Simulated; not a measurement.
# LaBi2ClO4: relaxation and properties, part 3 of 3

This session takes LaBi2ClO4 and sets out to find the equilibrium cell and compute bands, density of states and charges.

DFT r2SCAN+D3(BJ), scalar-relativistic, plane waves, PAW.

## (4) Electronic structure at the relaxed geometry

Input file input.yaml:

```yaml
crystal:
  lattice:
    - [3.9398883262, 0.0, 0.0]
    - [0.0, 3.9398883262, 0.0]
    - [0.0, 0.0, 9.0574268287]
  atoms:
    - { symbol: La, position: [0.0, 0.0, 0.0] }
    - { symbol: Bi, position: [0.5, 0.5, 0.2855848617] }
    - { symbol: Bi, position: [0.5, 0.5, 0.7144151383] }
    - { symbol: Cl, position: [0.0, 0.0, 0.5] }
    - { symbol: O, position: [0.0, 0.5, 0.1676420414] }
    - { symbol: O, position: [0.0, 0.5, 0.8323579586] }
    - { symbol: O, position: [0.5, 0.0, 0.1676420414] }
    - { symbol: O, position: [0.5, 0.0, 0.8323579586] }
basis:
  ecutwfc: 500
kpoints:
  mp_grid: { grid: [8, 8, 4] }
  band_path:
    path:
      - [[0.0, 0.0, 0.0], [0.0, 0.5, 0.0], [0.5, 0.5, 0.0], [0.0, 0.0, 0.0], [0.0, 0.0, 0.5], [0.0, 0.5, 0.5], [0.5, 0.5, 0.5], [0.0, 0.0, 0.5]]
      - [[0.0, 0.5, 0.0], [0.0, 0.5, 0.5]]
      - [[0.5, 0.5, 0.0], [0.5, 0.5, 0.5]]
    npoints: 14
hamiltonian:
  xc: r2scan
  dispersion: d3bj
scf:
  occupations: { method: gaussian, width: 0.02 }
  n_extra_bands: 20
output:
  forces: true
  stress: true
  eigenvalues: true
  populations: true
  dos: { projected: true, de: 0.02, nscf_kmesh: { grid: [12, 12, 6] } }
  bader: true
```

The run is started by

```bash
> dft run input.yaml --threads 4 --pin off --max-ram 10240MiB --backend cpu --events-out ev --progress --plain --runs-dir out
```

The log of the run:

```text
Warning: the engine holds no damping parameters fitted to this dispersion correction and functional, so the run takes those fitted to r2scan beside the three-body term, which d3bj leaves out (hamiltonian.dispersion, under Limitations)
Warning: RAYON_NUM_THREADS=4 ignored (pool sized by the plan → 4); use --threads N
La: projections on atomic orbitals take those of the free atom [Kr 4d10] 4f0 5s2 5p6 5d1 6s2, of charge +0.00 (hamiltonian.pseudopotentials.projection_atoms); the dataset's partial waves leave at most 1.9e-5 of an orbital's norm unspanned inside its sphere
scf.n_extra_bands = 20 over 36 filled bands (N_el = 72.0): the run solves 56 bands
Engine: dft, x86_64-unknown-linux-gnu
Pseudopotentials: kind: paw
Pseudopotential: La, paw, valence charge 11, recommended cutoff 500 eV (meta_gga), La.paw
Pseudopotential: Bi, paw, valence charge 15, recommended cutoff 500 eV (meta_gga), Bi.paw
Pseudopotential: Cl, paw, valence charge 7, recommended cutoff 500 eV (meta_gga), Cl.paw
Pseudopotential: O, paw, valence charge 6, recommended cutoff 500 eV (meta_gga), O.paw
Functional definition: r2SCAN
  parameter k0 = 0.174
  parameter k1 = 0.065
  parameter a1 = 4.9479
  exchange = r2scan_x(k0 = k0, k1 = k1, a1 = a1)
  correlation = r2scan_c
Crystal: 8 atoms, lattice volume = 140.596 Å³
Basis set: ecut = 500 eV, 3505 PW (Γ), exchange–correlation on 120×120×288 points (64 copies of the dense FFT grid, shifted against one another)
Bands: 56, of which v1, the nominal top of the filled ones, is band 36 counted from 1 (35 counted from 0)
Symmetry: 16 space group operations
Space group: P4/mmm (ITA 123), of the structure as read, at distance tolerance 5.2e-5 Å
k-points: 45 of 256
Non-local potential: La, projectors of the file, l = 0: 3, l = 1: 2, l = 2: 2, l = 3: 3
Non-local potential: Bi, projectors of the file, l = 0: 2, l = 1: 2, l = 2: 2, l = 3: 2
Non-local potential: Cl, projectors of the file, l = 0: 2, l = 1: 2, l = 2: 2
Non-local potential: O, projectors of the file, l = 0: 2, l = 1: 2, l = 2: 1
PAW form: soft (Blöchl's): semilocal exchange-correlation on the pseudo side does not see the compensation charge
PAW frozen core: La, regenerated for the run's functional (the file was generated under x = pbe(κ = 0.804, μ = 0.2195149727645171), c = pbe(β = 0.06672455060314922))
PAW frozen core: Bi, regenerated for the run's functional (the file was generated under x = pbe(κ = 0.804, μ = 0.2195149727645171), c = pbe(β = 0.06672455060314922))
PAW frozen core: Cl, regenerated for the run's functional (the file was generated under x = pbe(κ = 0.804, μ = 0.2195149727645171), c = pbe(β = 0.06672455060314922))
PAW frozen core: O, regenerated for the run's functional (the file was generated under x = pbe(κ = 0.804, μ = 0.2195149727645171), c = pbe(β = 0.06672455060314922))
PAW one-centre angular grid: La, 974 points (default); XC on 160 Gauss nodes
PAW one-centre angular grid: Bi, 590 points (default); XC on 160 Gauss nodes
PAW one-centre angular grid: Cl, 302 points (default); XC on 160 Gauss nodes
PAW one-centre angular grid: O, 302 points (default); XC on 160 Gauss nodes
Initial density: superposition of atomic densities (neutral atoms: chi_scale 0, normalization atom), corrected by the library's trained network
Initial wavefunctions: pseudopotential atomic-orbital guess
Functional: x = r2scan, c = r2scan; τ floored in thin density (d = 2e-4 eV/Å³)
SCF iter   1: F=—  HF=-34452.494570 eV  |F-HF|=—  |Δ(HF+E_count)|=         —  Δρ=9.05e-3  dr2=1.30e-1  dr2_τ=2.60e-1  ethr=1.77e-3  ⟨swp⟩=6.0  Hψ=11088  notcnv=0  defer=41
preconditioner: auto → Resta (q_TF=auto, 2.440 Å⁻¹)  ε∞=3.0  [insulator: Δε(μ)=1.717 eV  Ē_g=18.643 eV  σ=0.020 eV  W_gap=1.00  n_scr=38 (ndim 8)  ℏωp=26.2 eV  f_vac=0.017  D(μ)=0.00/eV (n_scr^D=0)  ε∞_Penn≈3.0]
SCF iter   2: F=—  HF=-34452.656041 eV  |F-HF|=—  |Δ(HF+E_count)|=   1.61e-1  Δρ=4.73e-3  dr2=1.47e-2  dr2_τ=3.97e-3  ethr=1.81e-4  ⟨swp⟩=2.2  Hψ=4292  notcnv=0  defer=676
SCF iter   3: F=—  HF=-34452.655704 eV  |F-HF|=—  |Δ(HF+E_count)|=   3.37e-4  Δρ=1.82e-3  dr2=3.46e-3  dr2_τ=3.06e-4  ethr=2.05e-5  ⟨swp⟩=3.3  Hψ=3776  notcnv=0  defer=676
SCF iter   4: F=—  HF=-34452.655766 eV  |F-HF|=—  |Δ(HF+E_count)|=   6.25e-5  Δρ=4.97e-4  dr2=2.45e-4  dr2_τ=2.86e-5  ethr=4.81e-6  ⟨swp⟩=2.6  Hψ=3253  notcnv=0  defer=676
SCF iter   5: F=—  HF=-34452.655784 eV  |F-HF|=—  |Δ(HF+E_count)|=   1.74e-5  Δρ=1.00e-4  dr2=1.24e-5  dr2_τ=8.74e-7  ethr=3.40e-7  ⟨swp⟩=2.1  Hψ=3422  notcnv=0  defer=676
SCF iter   6: F=—  HF=-34452.655783 eV  |F-HF|=—  |Δ(HF+E_count)|=   4.07e-7  Δρ=2.10e-5  dr2=4.40e-7  dr2_τ=5.03e-8  ethr=1.73e-8  ⟨swp⟩=2.0  Hψ=3991  notcnv=0  defer=676
SCF iter   7: F=-34452.655784 eV  HF=-34452.655784 eV  |F-HF|=1.74e-8  |Δ(HF+E_count)|=   4.26e-7  Δρ=5.71e-6  dr2=5.02e-8  dr2_τ=3.37e-9  ethr=1.39e-10  ⟨swp⟩=11.2  Hψ=15728  notcnv=0
SCF 1 converged in 7 iterations: F = -34452.655784 eV  dr2 = 5.02e-8
NSCF: frozen V_eff on 129 k-points
NSCF: frozen V_eff on 112 k-points
SCF converged after 7 iterations
Free energy (F): -34452.655784 eV
Harris-Foulkes:  -34452.655784 eV  (|F-HF|=1.74e-8)
Internal energy: -34452.655784 eV  (E = F + TS)
E sigma→0 (E₀):  -34452.655784 eV
Fermi energy:    9.155310 eV
--- Per-component energies (eV) ---
  E_band       = -254.644933
  E_kinetic    = 1661.418471
  E_local      = -5263.973680  (includes V_loc(G=0)·N_el)
  E_nonlocal   = 1445.956065
  E_hartree    = 1837.275335
  E_xc         = -814.788923
  E_vxc        = -1033.908298  (∫ρ·V_xc dr)
  E_paw        = -28124.205634  (= ΣΔE_a)
  E_vpaw       = -802.027254  (= ΣTr[D̂ρ^β])
  E_aug_tail   = 0.003836  (compensation charges beyond the density's cutoff)
  E_vtau       = 63.330912  (kinetic-family band-sum trace: ∫τ·v_τ [+ j·A + Jᵃ·Aᵃ] dr)
  E_ewald      = -5194.884507
  E_disp       = -1.012184  (pairwise vdW)
  E_core_change = 1.555436  (= ΣΔE_core)
  E_smearing   = -0.000000  (= −TS)
  E_closure    = -0.000000  (closes the sum)
  Σ components = -34452.655784   (vs F -34452.655784, Δ=0.00e0)
--- Forces (eV/Å), atoms counted from 1 ---
  atom   1  La    -0.00000000     0.00000000     0.00000000
  atom   2  Bi     0.00000000     0.00000000     0.00125811
  atom   3  Bi     0.00000000     0.00000000    -0.00125811
  atom   4  Cl     0.00000000    -0.00000000     0.00000000
  atom   5  O      0.00000000     0.00000000     0.00183049
  atom   6  O      0.00000000     0.00000000    -0.00183049
  atom   7  O      0.00000000     0.00000000     0.00183049
  atom   8  O      0.00000000     0.00000000    -0.00183049
  max |Σ_I F_I| component: 2.80e-17 eV/Å
--- Stress (GPa, compression-positive) ---
        0.016383       0.000000       0.000000
        0.000000       0.016383       0.000000
        0.000000       0.000000       0.021857
  P = ⅓ Tr σ = 0.0182 GPa (0.182 kbar)
--- Band table (eV; the first three rows and the last of 45) ---
  k-point 0: bands = ["-22.0450", "-14.3138", "-14.3105", "-14.1637", "-14.1406", "-14.1308", "-14.1308", "-14.1239", "-14.1239", "-14.0249", "-14.0243", "-10.7313", "-10.1221", "-8.3528", "-8.1779", "-5.9005", "-5.3395", "-5.3395", "-4.4300", "0.2792", "0.5361", "4.1819", "4.1819", "4.6590", "4.6590", "5.8906", "6.3213", "6.7362", "6.8799", "6.8799", "7.2074", "7.2074", "7.2267", "7.8246", "7.8246", "7.9378", "9.9856", "12.6152", "14.4104", "14.4104", "14.4258", "14.4648", "14.7484", "14.7484", "14.7704", "14.8312", "14.8312", "15.0474", "15.5551", "15.5551", "15.7368", "16.2007", "16.8118", "17.8268", "18.0479", "19.4750"]
  k-point 1: bands = ["-22.0450", "-14.3135", "-14.3108", "-14.1639", "-14.1404", "-14.1305", "-14.1305", "-14.1242", "-14.1242", "-14.0249", "-14.0243", "-10.7360", "-10.1153", "-8.3529", "-8.1780", "-5.9138", "-5.3395", "-5.3395", "-4.4147", "0.2516", "0.5565", "4.1506", "4.1506", "4.7044", "4.7044", "5.8927", "6.3726", "6.7359", "6.8594", "6.8594", "7.2138", "7.2138", "7.2227", "7.8182", "7.8182", "7.8263", "10.1700", "12.3251", "14.3839", "14.3839", "14.4648", "14.5188", "14.7693", "14.7823", "14.7823", "14.9317", "14.9317", "15.0384", "15.4578", "15.4578", "15.7368", "16.3555", "17.1005", "17.5838", "17.9394", "19.4525"]
  k-point 2: bands = ["-22.0450", "-14.3131", "-14.3112", "-14.1640", "-14.1403", "-14.1302", "-14.1302", "-14.1245", "-14.1245", "-14.0249", "-14.0244", "-10.7405", "-10.1087", "-8.3529", "-8.1780", "-5.9268", "-5.3395", "-5.3395", "-4.3995", "0.2272", "0.5738", "4.1236", "4.1236", "4.7459", "4.7459", "5.8948", "6.4258", "6.7419", "6.8389", "6.8389", "7.2186", "7.2198", "7.2198", "7.7125", "7.8119", "7.8119", "10.3859", "12.0211", "14.3654", "14.3654", "14.4648", "14.5971", "14.7681", "14.7888", "14.7888", "15.0303", "15.1699", "15.1699", "15.2421", "15.2421", "15.7368", "16.5904", "17.2686", "17.4749", "17.7625", "19.4304"]
  k-point 44: bands = ["-21.8968", "-14.2521", "-14.2521", "-14.2489", "-14.2489", "-14.1188", "-14.0948", "-14.0579", "-14.0543", "-14.0457", "-14.0453", "-9.7162", "-9.7162", "-9.0235", "-9.0235", "-5.5834", "-5.4724", "-4.6519", "-4.6519", "-1.9184", "-1.8688", "4.9493", "4.9493", "5.0774", "5.5790", "5.9761", "6.0342", "6.0342", "6.6035", "6.6035", "6.7489", "6.7995", "7.6125", "7.6929", "7.8484", "8.0499", "13.1369", "13.1369", "13.2657", "13.9195", "14.0970", "14.0970", "14.4412", "14.4412", "14.4420", "14.5859", "14.5859", "14.9545", "15.0952", "16.4105", "16.6185", "17.9756", "18.1738", "18.1738", "18.8555", "20.7913"]
--- Löwdin populations: 8 sites ---
  site symbol       q [e]
     0     La     10.0446
     1     Bi     13.5437
     2     Bi     13.5437
     3     Cl      7.5587
     4      O      6.7575
     5      O      6.7575
     6      O      6.7575
     7      O      6.7575
  spilling = 0.003879 (of n_electrons = 72.000000)
--- Bader charges: 8 sites ---
  site symbol  charge [e]  shift [e]
     0     La      2.1819     0.0001
     1     Bi      1.8902     0.0004
     2     Bi      1.8902     0.0004
     3     Cl     -0.7756     0.0000
     4      O     -1.2967     0.0002
     5      O     -1.2967     0.0002
     6      O     -1.2967     0.0002
     7      O     -1.2967     0.0002
  estimated error of the sums over rays = 2.4e-4 e
```

It took 88 s on 4 threads of Intel Xeon at 2.50GHz (Skylake/Cascade Lake), shared host; peak memory 1.3 GiB.

Site by site:

```
atom  Löwdin electrons  Bader charge (e)  Bader volume (Å³)
 La1             10.04             +2.18               17.4
 Bi2             13.54             +1.89               20.1
 Bi3             13.54             +1.89               20.1
 Cl4              7.56             -0.78               28.7
  O5              6.76             -1.30               13.6
  O6              6.76             -1.30               13.6
  O7              6.76             -1.30               13.6
  O8              6.76             -1.30               13.6
```

The Löwdin counts miss 0.28 of the 72 electrons, which the atomic orbitals do not span, so they are no charges.

bands.tsv at the labelled points (eV, zero at the valence-band top; the bands nearest the gap):

```tsv
point	band 33	band 34	band 35	band 36	band 37	band 38	band 39	band 40
Γ	-1.10	-0.50	-0.50	-0.39	1.66	4.29	6.08	6.08
X	-0.88	-0.66	-0.25	-0.18	3.93	4.93	5.69	5.85
M	-0.71	-0.63	-0.48	-0.28	4.28	4.73	4.73	5.81
Γ	-1.10	-0.50	-0.50	-0.39	1.66	4.29	6.08	6.08
Z	-1.10	-0.61	-0.51	-0.51	2.06	3.70	6.04	6.04
R	-0.95	-0.67	-0.41	0.00	4.48	5.29	5.32	5.45
A	-0.71	-0.63	-0.48	-0.28	4.81	4.81	4.94	5.59
Z	-1.10	-0.61	-0.51	-0.51	2.06	3.70	6.04	6.04
X	-0.88	-0.66	-0.25	-0.18	3.93	4.93	5.69	5.85
R	-0.95	-0.67	-0.41	0.00	4.48	5.29	5.32	5.45
M	-0.71	-0.63	-0.48	-0.28	4.28	4.73	4.73	5.81
A	-0.71	-0.63	-0.48	-0.28	4.81	4.81	4.94	5.59
```

Highest filled and lowest empty level along the path:

```
distance (1/Å)  highest filled (eV)  lowest empty (eV)
          0.00                -0.39               1.66
          0.23                -0.25               2.34
          0.46                -0.14               3.58
          0.68                -0.22               3.98
          0.91                -0.29               4.03
          1.14                -0.52               4.68
          1.37                -0.42               4.53
          1.59                -0.28               4.28
          1.92                -0.36               4.45
          2.24                -0.29               3.34
          2.56                -0.31               2.02
          2.77                -0.40               1.68
          2.87                -0.47               1.80
          2.97                -0.51               1.97
          3.07                -0.51               2.06
          3.30                -0.46               2.76
          3.52                -0.19               3.98
          3.75                -0.02               4.55
          3.98                -0.10               4.55
          4.21                -0.50               4.80
          4.44                -0.43               4.56
          4.66                -0.28               4.81
          4.99                -0.37               4.48
          5.31                -0.33               3.92
          5.63                -0.49               2.43
          5.82                -0.18               3.93
          5.92                -0.10               4.05
          6.01                -0.03               4.28
          6.11                 0.00               4.47
          6.19                -0.28               4.31
          6.29                -0.28               4.49
          6.39                -0.28               4.77
          6.49                -0.28               4.81
```

States per cell in windows of 1 eV, from dos.tsv and pdos.tsv (zero at the valence-band top):

```csv
from,to,total,La 5d,La 4f,Bi 6p,Cl 3p,O 2p
-8,-7,0.14,0.00,0.00,0.00,0.00,0.01
-7,-6,0.00,0.00,0.00,0.00,0.00,0.00
-6,-5,0.00,0.00,0.00,0.00,0.00,0.00
-5,-4,2.08,0.11,0.01,0.56,0.24,1.09
-4,-3,5.31,0.27,0.03,1.12,0.53,3.17
-3,-2,4.30,0.21,0.02,0.44,0.61,2.78
-2,-1,10.69,0.34,0.06,0.30,3.68,5.79
-1,0,7.61,0.13,0.15,0.28,0.50,5.97
0,1,0.00,0.00,0.00,0.00,0.00,0.00
1,2,0.02,0.00,0.00,0.01,0.00,0.00
2,3,0.24,0.01,0.00,0.16,0.01,0.02
3,4,0.77,0.06,0.01,0.48,0.03,0.08
4,5,3.08,0.45,0.12,1.64,0.05,0.37
5,6,4.65,0.53,1.03,2.05,0.10,0.41
6,7,17.17,0.92,11.99,2.60,0.13,1.00
```

Below -8 eV lie 42 or so more states.

## (5) Results

What follows sums up all 3 parts. Changes of volume or cell count from the first structure of part 1.

| quantity | value |
| --- | --- |
| relaxed cell | a = 3.940 Å, b = 3.940 Å, c = 9.057 Å, α = 90.00°, β = 90.00°, γ = 90.00° |
| space group (0.01 Å) | P4/mmm (No. 123) |
| volume | 17.57 Å³/atom |
| gap | 1.66 eV, indirect on the path |
| Bader charges | La +2.18, Bi +1.89, Cl -0.78, O -1.30 e |

What this shows: Relaxation lowered the volume by 5.3 %. Against the measured lattice constant a of LaBi2ClO4, 3.9863 Å (300 K; ceramic; “Ultra-fast Oxygen Conduction in Sill\'en Oxychlorides”, 2024, arxiv:2406.07723), the calculated 3.940 Å is off by -1.2 %. Measured lattice constant c of LaBi2ClO4: 9.1063 Å (300 K; ceramic; “Ultra-fast Oxygen Conduction in Sill\'en Oxychlorides”, 2024, arxiv:2406.07723). This calculation gives 9.057 Å (-0.5 %). That is the cell relaxed with r2SCAN+D3(BJ), without thermal expansion or zero-point motion. It has a gap of 1.66 eV, with the valence top at R and the conduction bottom at Γ on the path. Of the projected weight, the top eV of the valence band is O 2p (79 %), and the lowest eV of the conduction band Bi 6p (71 %). Bader charges of up to 2.2 e point to polar bonding. Spin-orbit coupling is left out, which matters for the bands of Bi, La.

These are semilocal Kohn-Sham gaps, which aren't the measured quantity. Such gaps usually fall short of the measured ones; spin-orbit coupling, left out here, narrows gaps with Bi, so the two errors partly cancel.
